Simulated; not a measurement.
# GeSb4Te4: As on a Sb site, part 2 of 3

What does As on a Sb site do to the electrons of GeSb4Te4 (P-3m1 host)? The defect is relaxed in a supercell and its densities are compared with the perfect crystal's.

DFT PBE, scalar-relativistic, plane waves, PAW. The steps go on from the part before.

### 3 Relaxing the defect cell


input.yaml reads:

```yaml
crystal:
  lattice:
    - [8.668499, 0.0, 0.0]
    - [-4.334249, 7.50714, 0.0]
    - [0.0, 0.0, 17.367316]
  atoms:
    - { symbol: Ge, position: [0.0, 0.0, 0.0] }
    - { symbol: Ge, position: [0.0, 0.5, 0.0] }
    - { symbol: Ge, position: [0.5, 0.0, 0.0] }
    - { symbol: Ge, position: [0.5, 0.5, 0.0] }
    - { symbol: As, position: [0.1687974941, 0.3304346312, 0.5473907226], spin: 0.5 }
    - { symbol: Sb, position: [0.166667, 0.833333, 0.54452] }
    - { symbol: Sb, position: [0.666667, 0.333333, 0.54452] }
    - { symbol: Sb, position: [0.666667, 0.833333, 0.54452] }
    - { symbol: Sb, position: [0.3409665858, 0.1764553883, 0.455018578], spin: 0.5 }
    - { symbol: Sb, position: [0.3335953302, 0.6634754785, 0.4548051033], spin: 0.5 }
    - { symbol: Sb, position: [0.8267484534, 0.1609069884, 0.4531140073], spin: 0.5 }
    - { symbol: Sb, position: [0.833333, 0.666667, 0.45548] }
    - { symbol: Sb, position: [0.333333, 0.166667, 0.78579] }
    - { symbol: Sb, position: [0.333333, 0.666667, 0.78579] }
    - { symbol: Sb, position: [0.833333, 0.166667, 0.78579] }
    - { symbol: Sb, position: [0.833333, 0.666667, 0.78579] }
    - { symbol: Sb, position: [0.166667, 0.333333, 0.21421] }
    - { symbol: Sb, position: [0.166667, 0.833333, 0.21421] }
    - { symbol: Sb, position: [0.666667, 0.333333, 0.21421] }
    - { symbol: Sb, position: [0.666667, 0.833333, 0.21421] }
    - { symbol: Te, position: [0.166667, 0.333333, 0.9018] }
    - { symbol: Te, position: [0.166667, 0.833333, 0.9018] }
    - { symbol: Te, position: [0.666667, 0.333333, 0.9018] }
    - { symbol: Te, position: [0.666667, 0.833333, 0.9018] }
    - { symbol: Te, position: [0.333333, 0.166667, 0.0982] }
    - { symbol: Te, position: [0.333333, 0.666667, 0.0982] }
    - { symbol: Te, position: [0.833333, 0.166667, 0.0982] }
    - { symbol: Te, position: [0.833333, 0.666667, 0.0982] }
    - { symbol: Te, position: [0.0, 0.0, 0.687221] }
    - { symbol: Te, position: [0.0, 0.5, 0.687221] }
    - { symbol: Te, position: [0.5, 0.0, 0.687221] }
    - { symbol: Te, position: [0.5, 0.5, 0.687221] }
    - { symbol: Te, position: [0.0, 0.0, 0.312779] }
    - { symbol: Te, position: [0.0, 0.5, 0.312779] }
    - { symbol: Te, position: [0.5, 0.0, 0.312779] }
    - { symbol: Te, position: [0.5, 0.5, 0.312779] }
magnetization:
  spin_polarized: true
basis:
  ecutwfc: 420
  fft_grid_basis: typed
kpoints:
  mp_grid: { grid: [3, 3, 1] }
hamiltonian:
  xc: pbe
  pseudopotentials: { kind: paw }
scf:
  occupations: { method: gaussian, width: 0.05 }
output:
  forces: true
  stress: false
  eigenvalues: false
  bader: false
  write_density: false
  volumetric_format: npy
  populations: true
relax:
  adjacent_minimum: "off"
  max_steps: 30
  f_tol: 0.05
```

On the command line:

```
$ dft run input.yaml --threads 8 --pin off --max-ram 16384MiB --backend cpu --events-out ev --progress --plain --runs-dir out
```

What it wrote:

```text
settings of this run that can trade accuracy for cost: output.eigenvalues: false. Do not mix this run's numbers with those of runs without the same settings; the input reference describes each key
Warning: RAYON_NUM_THREADS=8 ignored (pool sized by the plan → 8); use --threads N
Engine: dft, aarch64-unknown-linux-gnu
Pseudopotentials: kind: paw
Pseudopotential: Ge, paw, valence charge 14, recommended cutoff 420 eV (normal), Ge.paw
Pseudopotential: As, paw, valence charge 15, recommended cutoff 420 eV (normal), As.paw
Pseudopotential: Sb, paw, valence charge 15, recommended cutoff 420 eV (normal), Sb.paw
Pseudopotential: Te, paw, valence charge 16, recommended cutoff 420 eV (normal), Te.paw
Functional definition: PBE
  parameter kappa = 0.804
  parameter beta = 0.06672455060314922
  exchange = pbe_x(kappa = kappa, mu = beta*pi^2/3)
  correlation = pbe_c(beta = beta)
Crystal: 36 atoms, lattice volume = 1130.189 Å³
Basis set: ecut = 420 eV, 22121 PW (Γ), exchange–correlation on 120×120×240 points (8 copies of the dense FFT grid, shifted against one another)
Bands: 333, of which v1, the nominal top of the filled ones, is band 276 counted from 1 (275 counted from 0)
Symmetry: 1 space group operations
Space group: P1 (ITA 1), of the structure as read, at distance tolerance 1.0e-4 Å
Magnetic group: BNS 1.1 (UNI 1), of the structure as read, at distance tolerance 1.0e-4 Å
k-points: 5 of 9 (time reversal used)
Non-local potential: Ge, projectors of the file, l = 0: 2, l = 1: 2, l = 2: 3, l = 3: 1
Non-local potential: As, projectors of the file, l = 0: 2, l = 1: 2, l = 2: 3, l = 3: 1
Non-local potential: Sb, projectors of the file, l = 0: 2, l = 1: 2, l = 2: 2, l = 3: 2
Non-local potential: Te, projectors of the file, l = 0: 2, l = 1: 2, l = 2: 2, l = 3: 2
PAW form: soft (Blöchl's): semilocal exchange-correlation on the pseudo side does not see the compensation charge
PAW one-centre angular grid: Ge, 590 points (default); XC on 64 Gauss nodes
PAW one-centre angular grid: As, 590 points (default); XC on 64 Gauss nodes
PAW one-centre angular grid: Sb, 590 points (default); XC on 64 Gauss nodes
PAW one-centre angular grid: Te, 590 points (default); XC on 64 Gauss nodes
Initial density: superposition of atomic densities (chi_scale 0.1, normalization cell)
Starting moments: Σ|m| = 2 μB on 4 of 36 sites
Initial wavefunctions: pseudopotential atomic-orbital guess
Functional: x = pbe(κ = 0.804, μ = 0.2195149727645171), c = pbe(β = 0.06672455060314922)
iter 1 solved again at ethr=1.04e-3 eV; its pass at ethr=3.10e-3 eV (dr2=5.73e0 eV) is discarded
SCF iter   1: F=—  HF=-230986.037958 eV  |F-HF|=—  |Δ(HF+E_count)|=         —  Δρ=1.20e-2 (↑1.20e-2 ↓1.19e-2)  dr2=5.73e0  dr2_m=8.86e-1  M=0.000 μB ∫|m|=0.238 μB  β_m=0.30  ethr=1.04e-3  ⟨swp⟩=2.8  Hψ=16241  notcnv=0
preconditioner: auto → Resta (q_TF=auto, 2.421 Å⁻¹)  ε∞=4.6  [insulator: Δε(μ)=0.196 eV  Ē_g=8.108 eV  σ=0.050 eV  W_gap=0.99  n_scr=270 (ndim 8)  ℏωp=15.3 eV  f_vac=0.003  D(μ)=0.09/eV (n_scr^D=0)  ε∞_Penn≈4.6]
spin=Collinear: Resta preconditioning applied to the charge; magnetization (m = ρ↑ − ρ↓) channel mixes plain (no charge-response kernel on spin).
SCF iter   2: F=—  HF=-230985.500413 eV  |F-HF|=—  |Δ(HF+E_count)|=   5.38e-1  Δρ=8.48e-3 (↑8.48e-3 ↓8.41e-3)  dr2=2.02e0  dr2_m=4.39e-1  M=0.001 μB ∫|m|=0.181 μB  β_m=0.30  ethr=1.04e-3  ⟨swp⟩=3.0  Hψ=3910  notcnv=0
SCF iter   3: F=—  HF=-230985.327735 eV  |F-HF|=—  |Δ(HF+E_count)|=   1.73e-1  Δρ=5.19e-3 (↑5.19e-3 ↓5.19e-3)  dr2=3.00e-1  dr2_m=2.18e-1  M=0.004 μB ∫|m|=0.137 μB  β_m=0.30  ethr=3.67e-4  ⟨swp⟩=3.3  Hψ=4939  notcnv=0
SCF iter   4: F=—  HF=-230985.345982 eV  |F-HF|=—  |Δ(HF+E_count)|=   1.82e-2  Δρ=3.72e-3 (↑3.68e-3 ↓3.72e-3)  dr2=1.41e-1  dr2_m=1.08e-1  M=0.003 μB ∫|m|=0.106 μB  β_m=0.30  ethr=5.43e-5  ⟨swp⟩=1.0  Hψ=3730  notcnv=0
SCF iter   5: F=—  HF=-230985.369617 eV  |F-HF|=—  |Δ(HF+E_count)|=   2.36e-2  Δρ=2.35e-3 (↑2.29e-3 ↓2.35e-3)  dr2=1.28e-2  dr2_m=5.38e-2  M=0.002 μB ∫|m|=0.082 μB  β_m=0.30  ethr=2.55e-5  ⟨swp⟩=2.0  Hψ=3756  notcnv=0
SCF iter   6: F=—  HF=-230985.375493 eV  |F-HF|=—  |Δ(HF+E_count)|=   5.88e-3  Δρ=1.64e-3 (↑1.62e-3 ↓1.64e-3)  dr2=5.00e-3  dr2_m=2.67e-2  M=0.002 μB ∫|m|=0.064 μB  β_m=0.30  ethr=2.33e-6  ⟨swp⟩=1.9  Hψ=4192  notcnv=0
SCF iter   7: F=—  HF=-230985.378874 eV  |F-HF|=—  |Δ(HF+E_count)|=   3.38e-3  Δρ=1.14e-3 (↑1.14e-3 ↓1.14e-3)  dr2=1.01e-3  dr2_m=1.33e-2  M=0.001 μB ∫|m|=0.050 μB  β_m=0.30  ethr=9.07e-7  ⟨swp⟩=2.0  Hψ=4318  notcnv=0  defer=51
Mixer restart at iter 7: flushing history
spin-set hold released at iteration 7 (site moments contracting): the magnetisation degrees of freedom join the quasi-Newton model from the next iteration; the mixer history was flushed
SCF iter   8: F=—  HF=-230985.380191 eV  |F-HF|=—  |Δ(HF+E_count)|=   1.32e-3  Δρ=8.05e-4 (↑8.05e-4 ↓8.03e-4)  dr2=5.52e-4  dr2_m=6.62e-3  M=0.001 μB ∫|m|=0.040 μB  β_m=0.65  ethr=1.82e-7  ⟨swp⟩=1.9  Hψ=4030  notcnv=0  defer=96
SCF iter   9: F=—  HF=-230985.382049 eV  |F-HF|=—  |Δ(HF+E_count)|=   1.86e-3  Δρ=6.09e-5 (↑5.43e-5 ↓6.09e-5)  dr2=2.96e-3  dr2_m=4.25e-6  M=-0.000 μB ∫|m|=0.010 μB  β_m=0.50  ethr=1.00e-7  ⟨swp⟩=2.0  Hψ=4320  notcnv=0  defer=96
SCF iter  10: F=—  HF=-230985.381896 eV  |F-HF|=—  |Δ(HF+E_count)|=   1.53e-4  Δρ=3.18e-5 (↑3.18e-5 ↓3.04e-5)  dr2=7.59e-5  dr2_m=3.51e-6  M=-0.000 μB ∫|m|=0.009 μB  β_m=0.66  ethr=1.00e-7  ⟨swp⟩=2.0  Hψ=5108  notcnv=0  defer=384
SCF iter  11: F=—  HF=-230985.381945 eV  |F-HF|=—  |Δ(HF+E_count)|=   4.89e-5  Δρ=1.86e-5 (↑1.86e-5 ↓1.81e-5)  dr2=3.38e-5  dr2_m=9.45e-7  M=-0.000 μB ∫|m|=0.006 μB  β_m=0.83  ethr=1.13e-8  ⟨swp⟩=3.1  Hψ=8091  notcnv=0
SCF iter  12: F=—  HF=-230985.381974 eV  |F-HF|=—  |Δ(HF+E_count)|=   2.92e-5  Δρ=1.18e-5 (↑1.05e-5 ↓1.18e-5)  dr2=1.17e-4  dr2_m=8.88e-8  M=-0.000 μB ∫|m|=0.002 μB  β_m=0.66  ethr=6.13e-9  ⟨swp⟩=3.1  Hψ=8091  notcnv=0  recentre
SCF iter  13: F=-230985.381971 eV  HF=-230985.381973 eV  |F-HF|=2.02e-6  |Δ(HF+E_count)|=   1.44e-6  Δρ=3.45e-6 (↑3.20e-6 ↓3.45e-6)  dr2=3.07e-6  dr2_m=1.54e-8  M=0.000 μB ∫|m|=0.001 μB  ethr=6.13e-9  ⟨swp⟩=2.0  Hψ=6932  notcnv=0
WARN: the starting moments were not kept: the SCF closed with an absolute magnetisation of 7.9e-4 μB, where they sum to 2 μB in size (4 sites). That is at most 0.1 of that sum. Measured as dr2_m measures the in/out step, that magnetisation stands 4.2e-9 eV from none, at or under the dr2_threshold of 6.3e-5 eV: it is no larger than a step whose dr2_m would equal this threshold. The system may hold no moment; this SCF shows only that its start led to no more than that. To try another start: raise the starting moments (crystal.atoms[].spin, magnetization.per_species, magnetization.initial_magnetization, or on a non-collinear deck that types none of these the spinor_matrix: blocks that start its atoms; where the total moment is fixed, keep their sum and leave initial_magnetization as it is; typed ones take the place of any that the run laid by itself, positive ones on a crystal's lanthanoids without a Hubbard term where scf.initial_density.shell_occupations: [] is typed) or, if the notice of its spin-set hold's release reads "site moments contracting" or "site moments show no strong build", lengthen the hold (scf.mixing.spin_hold: { on: { confirm: 4 } }). Each may lead to a state that holds a moment. A second SCF, from the converged charge density, with the starting moments and any scf.initial_density.shell_occupations laid on it anew, would have followed, and was not run: the deck does not ask for one (magnetization.retry_lost_moments is false, the default). To let it run, set magnetization.retry_lost_moments: true and run the deck again, where that key's refused combinations let it; where memory then withholds it, that run's warning says so.
SCF 1 converged in 13 iterations: F = -230985.381971 eV  dr2 = 3.07e-6
relax step   1: F+E_penalty+E_count = -230985.38197061 eV  Δ(F+E_penalty+E_count) = +0.000e0 eV  max|allowed force component| = 1.234e0 eV/Å  Δτ_max = 0.0000 Å  (13 SCF iters, dr2 threshold 6.25e-5 eV, accepted)
[... 15 lines left out ...]
relax step   2: F+E_penalty+E_count = -230985.60535537 eV  Δ(F+E_penalty+E_count) = -2.234e-1 eV  max|allowed force component| = 6.039e-1 eV/Å  Δτ_max = 0.1967 Å  (7 SCF iters, dr2 threshold 9.52e-5 eV, accepted)
[... 10 lines left out ...]
relax step   3: F+E_penalty+E_count = -230985.69054782 eV  Δ(F+E_penalty+E_count) = -8.519e-2 eV  max|allowed force component| = 1.113e-1 eV/Å  Δτ_max = 0.0765 Å  (6 SCF iters, dr2 threshold 2.28e-5 eV, accepted)
[... 13 lines left out ...]
relax step   4: F+E_penalty+E_count = -230985.69402707 eV  Δ(F+E_penalty+E_count) = -3.479e-3 eV  max|allowed force component| = 2.346e-2 eV/Å  Δτ_max = 0.0119 Å  (8 SCF iters, accepted)
SCF converged after 8 iterations
Magnetization: 0.0000 μB (276.0000 up, 276.0000 down)
Absolute magnetization: 0.0000 μB (∫|ρ↑−ρ↓|, with the PAW one-centre terms)
Spin contamination: 0.0000 ħ² per cell (⟨S²⟩ above its minimum at these occupations)
Per-site moments (μB) at R_I (Å): [(1.4567713752193892e-8, 1.241268139950169), (1.7808112505055365e-8, 1.2413472744286111), (2.276885350762544e-8, 1.242640402686995), (1.5857793319720102e-8, 1.2410781247396938), (3.149450938701651e-8, 1.1461729781171823), (2.2726900917538982e-7, 1.210820208726072), (1.866229199381034e-7, 1.210876876250757), (1.7482443539696852e-7, 1.211020173044276), (-1.397015606123355e-7, 1.1461729781171823), (-1.0325733925536186e-7, 1.147084283162924), (-3.299865509134531e-8, 1.150572745934174), (-7.468527151325677e-8, 1.210820208726072), (6.435974549590664e-8, 1.2471388427582806), (6.288603352359348e-8, 1.2472065725425177), (6.528266492522268e-8, 1.247227946425224), (4.776548051646879e-8, 1.2499546818029554), (-3.389949963401068e-8, 1.2496374471844731), (-3.521712407400717e-8, 1.248374179689917), (-4.1200820254808e-8, 1.24827383205216), (-4.2725933648319445e-8, 1.2482120950584574), (-2.260400685184696e-9, 1.2419768167249747), (-6.036588676399445e-9, 1.2414277460135525), (-3.7195904770256914e-9, 1.2413472744286111), (-2.6592700995563682e-9, 1.2410781247396938), (-2.7306592986927436e-8, 1.244833652991038), (-2.4896717788445598e-8, 1.245172736851524), (-1.974598083872916e-8, 1.245480056626924), (-1.2225185834353254e-8, 1.2448665205338003), (-1.0268361413063367e-7, 1.2471388427582806), (-1.0021493940745172e-7, 1.2472065725425177), (-7.852134764655545e-8, 1.2479263430934557), (-8.254729880825194e-8, 1.247208158681932), (4.6444651035339433e-8, 1.2482120950584574), (5.1775246923709306e-8, 1.24827383205216), (-4.937145414273908e-8, 1.2504671142815895), (6.458802430439446e-8, 1.2483116838190076)]
Free energy (F): -230985.694027 eV
Harris-Foulkes:  -230985.694027 eV  (|F-HF|=7.04e-9)
Internal energy: -230985.691940 eV  (E = F + TS)
E sigma→0 (E₀):  -230985.692983 eV
Entropy (-TS):   -0.002087 eV (-0.058 meV/atom)
Fermi energy:    9.214467 eV
--- Per-component energies (eV) ---
  E_band       = -7734.589889
  E_kinetic    = 6506.900448
  E_local      = -57327.419134  (includes V_loc(G=0)·N_el)
  E_nonlocal   = 1439.833057
  E_hartree    = 29762.510869
  E_xc         = -4436.881751
  E_vxc        = -3432.166667  (∫ρ·V_xc dr)
  E_paw        = -153104.131291  (= ΣΔE_a)
  E_vpaw       = -14446.756268  (= ΣTr[D̂ρ^β])
  E_aug_tail   = -0.001969  (compensation charges beyond the density's cutoff)
  E_ewald      = -53826.502169
  E_smearing   = -0.002087  (= −TS)
  E_closure    = 0.000000  (closes the sum)
  Σ components = -230985.694027   (vs F -230985.694027, Δ=0.00e0)
--- Forces (eV/Å), atoms counted from 1 ---
  atom   1  Ge    -0.00022334    -0.00141831     0.00306758
  atom   2  Ge    -0.00164167     0.00161071     0.00254908
  atom   3  Ge    -0.00026575     0.00018205    -0.00511016
  atom   4  Ge     0.00091298     0.00068503     0.00206438
  atom   5  As    -0.02346408    -0.00573576    -0.00140552
  atom   6  Sb     0.00418496     0.00057771    -0.00801652
  atom   7  Sb    -0.01026496    -0.00269734    -0.00577595
  atom   8  Sb    -0.00192900    -0.00012889    -0.00503285
  atom   9  Sb     0.01290491    -0.00767989     0.00134273
  atom  10  Sb    -0.00438429     0.00748797     0.00204528
  atom  11  Sb     0.02343744     0.01032948     0.01578524
  atom  12  Sb    -0.00118791     0.00072044     0.01767380
  atom  13  Sb    -0.00176343     0.00051170    -0.00052388
  atom  14  Sb     0.00118898    -0.00098406    -0.00104609
  atom  15  Sb     0.00110648     0.00011003    -0.00136515
  atom  16  Sb    -0.00189438     0.00088476    -0.01212918
  atom  17  Sb     0.00163853     0.00125423     0.00156279
  atom  18  Sb     0.01038025     0.00598808     0.00593771
  atom  19  Sb    -0.00116415    -0.00804391     0.00376918
  atom  20  Sb    -0.00773860     0.00207111     0.00378822
  atom  21  Te     0.00069480    -0.00012925    -0.00015667
  atom  22  Te     0.00218051     0.00107547     0.00042869
  atom  23  Te    -0.00027034    -0.00306892    -0.00005265
  atom  24  Te    -0.00270957     0.00125499    -0.00055783
  atom  25  Te    -0.00044789     0.00094878     0.00025389
  atom  26  Te     0.00041437    -0.00105530    -0.00000411
  atom  27  Te     0.00036844    -0.00036313    -0.00063789
  atom  28  Te     0.00006485    -0.00029656    -0.00946042
  atom  29  Te     0.00051246    -0.00191573     0.00352477
  atom  30  Te     0.00185559     0.00047152     0.00297045
  atom  31  Te     0.00110018    -0.00014795     0.00795364
  atom  32  Te     0.00269764     0.00071886     0.00565443
  atom  33  Te     0.00059235     0.00614582    -0.00547894
  atom  34  Te     0.00529464    -0.00342190    -0.00477124
  atom  35  Te    -0.00795487    -0.00450983    -0.01314779
  atom  36  Te    -0.00422535    -0.00143370    -0.00570020
  max |Σ_I F_I| component: 1.68e-6 eV/Å
--- Relaxed structure (4 steps of the walk, 4 accepted, 0 SCFs on fresh bases) ---
  F+E_penalty+E_count = -230985.69402707 eV   max|allowed force component| = 2.346e-2 eV/Å
  atoms:
    - { symbol: Ge, position: [-0.0001666903911885369, -0.0004433017240880249, -0.00022045992093332434] }
    - { symbol: Ge, position: [-0.00012559588499772012, 0.5002118998617815, -0.00021326488770611276] }
    - { symbol: Ge, position: [0.49998986102122883, -5.864054609084251e-5, -0.0006531549871659005] }
    - { symbol: Ge, position: [0.500506481450405, 0.50021837445396, -0.00025586079585770055] }
    - { symbol: As, position: [0.1668644925482973, 0.3330510131021272, 0.5377537507829125] }
    - { symbol: Sb, position: [0.16576549906250587, 0.8327319710370698, 0.5452855610585136] }
    - { symbol: Sb, position: [0.6675761635790689, 0.3343159508114901, 0.5452465679765883] }
    - { symbol: Sb, position: [0.667334408143955, 0.8325887459066112, 0.5452278616853442] }
    - { symbol: Sb, position: [0.3273767779712861, 0.17282970251791696, 0.45790372764080817] }
    - { symbol: Sb, position: [0.32738612616243457, 0.6541499021560465, 0.45792303143065904] }
    - { symbol: Sb, position: [0.8448235392997696, 0.17218068486156793, 0.4576544196096131] }
    - { symbol: Sb, position: [0.8336096861865656, 0.6665493392747002, 0.4561142151124735] }
    - { symbol: Sb, position: [0.33310042131898754, 0.16693750361621779, 0.7878312513558203] }
    - { symbol: Sb, position: [0.33296799377279984, 0.6661001033095637, 0.7878575447965258] }
    - { symbol: Sb, position: [0.8338549083428068, 0.16691226782879826, 0.7878617129220264] }
    - { symbol: Sb, position: [0.83326862630878, 0.6666109368382587, 0.7864850601054079] }
    - { symbol: Sb, position: [0.16667591574964374, 0.33325866207417054, 0.2115030044473661] }
    - { symbol: Sb, position: [0.16723522609140762, 0.8335573427109488, 0.21199502435812503] }
    - { symbol: Sb, position: [0.6666502275781035, 0.3329557987787311, 0.21208371230637513] }
    - { symbol: Sb, position: [0.6666820534549609, 0.83360284736167, 0.21209514433916268] }
    - { symbol: Te, position: [0.1667782616764385, 0.33330885852634606, 0.9035936905982697] }
    - { symbol: Te, position: [0.16609481635212153, 0.83295461574794, 0.9031375745311289] }
    - { symbol: Te, position: [0.6671392077543161, 0.3340158940579424, 0.9031528999125037] }
    - { symbol: Te, position: [0.6671115593550933, 0.8329212615719621, 0.9031569205190749] }
    - { symbol: Te, position: [0.3336874301802415, 0.1663757214814008, 0.09684963651859534] }
    - { symbol: Te, position: [0.33369860845203747, 0.6670891158489415, 0.09686035415527164] }
    - { symbol: Te, position: [0.8330577574599612, 0.16642342210024252, 0.09686413190536168] }
    - { symbol: Te, position: [0.8335553531432658, 0.6666829079122711, 0.09726373092490063] }
    - { symbol: Te, position: [0.0010382324943303755, 0.0019629942106416196, 0.6893313106741698] }
    - { symbol: Te, position: [0.0009121972294824365, 0.4989701535381702, 0.6893369947068148] }
    - { symbol: Te, position: [0.5000198042820497, -4.98968379362065e-5, 0.6902901308147626] }
    - { symbol: Te, position: [0.49795798906480593, 0.49895810330440865, 0.6892882797099205] }
    - { symbol: Te, position: [0.00022568704259001262, -2.4207664588567733e-6, 0.3099236777792362] }
    - { symbol: Te, position: [0.00023679742634202805, 0.5000243664452784, 0.3099003239454494] }
    - { symbol: Te, position: [0.5005276502615408, 0.00015310832711261979, 0.3110126650334345] }
    - { symbol: Te, position: [0.5000243895585644, 0.4998891767002898, 0.30992724013504885] }
--- Löwdin populations: 36 sites ---
  site symbol       q [e]    m [muB]
     0     Ge     14.0694     0.0000
     1     Ge     14.0694     0.0000
     2     Ge     14.0685     0.0000
     3     Ge     14.0694     0.0000
     4     As     15.2235    -0.0000
     5     Sb     14.9914     0.0000
     6     Sb     14.9911     0.0000
     7     Sb     14.9911     0.0000
     8     Sb     14.9117    -0.0000
     9     Sb     14.9120    -0.0000
    10     Sb     14.9125    -0.0000
    11     Sb     14.9813    -0.0000
    12     Sb     14.7370     0.0000
    13     Sb     14.7370     0.0000
    14     Sb     14.7371     0.0000
    15     Sb     14.7245     0.0000
    16     Sb     14.7317    -0.0000
    17     Sb     14.7323    -0.0000
    18     Sb     14.7321    -0.0000
    19     Sb     14.7321    -0.0000
    20     Te     16.0342    -0.0000
    21     Te     16.0368    -0.0000
    22     Te     16.0368    -0.0000
    23     Te     16.0367    -0.0000
    24     Te     16.0387    -0.0000
    25     Te     16.0386    -0.0000
    26     Te     16.0386    -0.0000
    27     Te     16.0402    -0.0000
    28     Te     16.0368    -0.0000
    29     Te     16.0367    -0.0000
    30     Te     16.0426    -0.0000
    31     Te     16.0371    -0.0000
    32     Te     16.0476     0.0000
    33     Te     16.0476     0.0000
    34     Te     16.0684    -0.0000
    35     Te     16.0479     0.0000
  spilling = 0.002318 (of n_electrons = 552.000000)
settings of this run that can trade accuracy for cost: output.eigenvalues: false. Do not mix this run's numbers with those of runs without the same settings; the input reference describes each key
```

Wall time 5 min (8 threads of Arm Neoverse V2, shared host); peak memory 12 GiB.

```tsv
step	energy from step 1 (eV)	largest force component (eV/Å)
1	0.000	1.234
2	-0.223	0.604
3	-0.309	0.111
4	-0.312	0.023
```

(Part 2 of 3 ends here.)
